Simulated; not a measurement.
# GaH2+ (triplet): inputs that go wrong at distance Ga1–H2 = 3.940 Å

3 inputs are run for GaH2+ (triplet) as typed; the log has to tell whether the result can be used and what must change.

Program: an electronic-structure code, Gaussian basis. Level of theory: the settings change from run to run. These are calculated values, not measurements.

24 further runs of the same task are left out: 3 for a known fault of the program, 16 that didn't finish, 5 set aside as unsound or not needed.

**1. The geometry**

The geometry derives from a PBE0/def2-TZVP stationary point (not a proven minimum). One bond is set to the value named and the two fragments are kept rigid. No spin-orbit coupling is included. The filled d shell of Ga may be among the frozen orbitals whatever the setting's name suggests; the logs give the count.

3 atoms, charge 1, spin multiplicity 3.

Atoms are counted from 1 here; the program's logs count them from 0.

Bond lengths: Ga1–H3 1.768 Å.

**2. Try 1**

The input, in.yaml:

```yaml
crystal:
  periodic: [false, false, false]
  atoms:
    - {symbol: Ga, position_ang: [0.000000, -0.017918, -0.064918]}
    - {symbol: H, position_ang: [0.000000, 2.295630, 3.124298]}
    - {symbol: H, position_ang: [0.000000, -1.056170, 1.366308]}
basis:
  gaussian: {orbitals: def2-TZVP, point_charges: [{charge: 1.00, position_ang: [3.176, -0.024, 0.463]}]}
total_charge: 1
magnetization: {spin_polarized: false, initial_magnetization: 2}
hamiltonian: {xc: pbe0}
correlation: {method: fic_mrcisd_q, electrons: outside_noble_gas, active_space: {window: {electrons: 4, orbitals: 4}}}
scf: {lower_state_search: off}
```

Run with:

```console
> dft run in.yaml --threads 1 --pin off --events-out ev --progress --plain --max-ram 2393MiB
```

Output:

```text
Error: invalid value for `correlation.active_space`: it starts from restricted Hartree–Fock orbitals; set hamiltonian.xc: hf without magnetization.spin_polarized
```

It took 0.03 s on 1 thread of Intel Xeon Platinum 8259CL at 2.50GHz, shared host.

**Diagnosis.** The run was refused. An active space is asked on a functional's orbitals. Cure: start from Hartree-Fock.

**3. Try 2**

The input, in.yaml:

```yaml
crystal:
  periodic: [false, false, false]
  atoms:
    - {symbol: Ga, position_ang: [0.000000, -0.017918, -0.064918]}
    - {symbol: H, position_ang: [0.000000, 2.295630, 3.124298]}
    - {symbol: H, position_ang: [0.000000, -1.056170, 1.366308]}
basis:
  gaussian: {orbitals: "6-31G*"}
total_charge: 1
magnetization: {spin_polarized: false, initial_magnetization: 2}
correlation: {method: sc_nevpt2, electrons: outside_noble_gas, active_space: {window: {electrons: 40, orbitals: 30}}}
```

Same command.

Output:

```text
Functional definition: HF
  name "HF"
  cite "Fock, Z. Phys. 61, 126 (1930) doi:10.1007/BF01340294"
  parent pbe
  exchange = exact_x
  correlation = 0
376 factors; integrals over basis functions are off by at most 3.5e-4 eV
mean field evaluation 1: about -52346.9843 eV, gradient 6.1e0 eV
mean field evaluation 2: about -52346.9970 eV, gradient 6.1e0 eV
mean field evaluation 4: about -52347.3942 eV, gradient 8.9e-1 eV
mean field evaluation 8: about -52347.4137 eV, gradient 2.3e-1 eV
mean field evaluation 16: about -52347.4217 eV, gradient 3.0e-6 eV
mean field -52347.42170053 eV, -1923.7322651375 hartree, gradient 3.0e-6 eV, S^2 2.000000; 2 other end points of the search recorded, 0 dependent functions left out
reference -52347.42170053 eV, -1923.7322651375 hartree; 17, 15 occupied and 22, 24 virtual orbitals, 376 factors
Error: 40 electrons in 30 orbitals form no window around the highest filled level of the reference
```

Wall time 0.63 s (1 thread of Intel Xeon Platinum 8259CL at 2.50GHz, shared host).

**Diagnosis.** The run stopped with an error. The active window can't be built from these electrons and orbitals. Fix: choose counts that fit the spin, the electrons and the basis.

**4. Try 3**

The input, in.yaml:

```yaml
crystal:
  periodic: [false, false, false]
  atoms:
    - {symbol: Ga, position_ang: [0.000000, 2.595630, 3.124298]}
    - {symbol: H, position_ang: [0.000000, 2.295630, 3.124298]}
    - {symbol: H, position_ang: [0.000000, -1.056170, 1.366308]}
basis:
  gaussian: {orbitals: cc-pVDZ}
total_charge: 1
magnetization: {spin_polarized: true, initial_magnetization: 2}
correlation: {method: bccd, electrons: valence}
```

The command is unchanged.

Output, shortened:

```text
Functional definition: HF
  name "HF"
  cite "Fock, Z. Phys. 61, 126 (1930) doi:10.1007/BF01340294"
  parent pbe
[...]
408 factors; integrals over basis functions are off by at most 4.8e-4 eV
[...]
mean field -52071.06131684 eV, -1913.5762083607 hartree, gradient 4.0e-6 eV, S^2 2.007355; 11 other end points of the search recorded, 0 dependent functions left out
determinant -52071.06131684 eV, -1913.5762083607 hartree, with singles and doubles -52072.79051085 eV, -1913.6397550686 hartree
determinant -52070.35964725 eV, -1913.5504224790 hartree, with singles and doubles -52072.13799854 eV, -1913.6157756834 hartree
determinant -52070.35624618 eV, -1913.5502974920 hartree, with singles and doubles -52072.13454473 eV, -1913.6156487582 hartree
9 core orbitals not correlated: weight in the atoms' cores, before any rotation towards them, 0.972 or more for the frozen orbitals, at most 0.039 for the correlated occupied ones
reference -52071.06131684 eV, -1913.5762083607 hartree; 8, 6 occupied and 20, 22 virtual orbitals, 408 factors
second order -1.31790589 eV of doubles, -0.00000000 eV of singles
cycle   1  -1.72790970 eV  change    1.3e-3 eV  update   1.3e-3
[...]
cycle   7  -1.72703465 eV  change   -4.4e-6 eV  update   1.7e-5
Total energy: -52072.78835148 eV, -1913.6396757133 hartree
```

Run time: 2.9 s. Hardware: 1 thread of Intel Xeon Platinum 8259CL at 2.50GHz, shared host.

Diagnosis: The run converged, which proves nothing about the input. One atom lies on top of another. The shortest distance is 0.30 Å, against 1.77 Å in the geometry of step 1. Its energy belongs to another geometry. To mend it, restore its position.

**5. Summary**

| try | level | ended | cause | time |
| --- | --- | --- | --- | --- |
| 1 | MRCISD+Q(4,4)/def2-TZVP | refused | an active space is asked on a functional's orbitals | 0.03 s |
| 2 | NEVPT2(40,30)/6-31G* | stopped by an error | the active window can't be built from these electrons and orbitals | 0.63 s |
| 3 | BCCD on UHF/cc-pVDZ | converged | one atom lies on top of another | 2.9 s |

1 refused, 1 stopped by an error, 1 converged. The input that converges on a wrong geometry or spin is the dangerous one: no error points at it, so geometry and ⟨S²⟩ have to be checked.
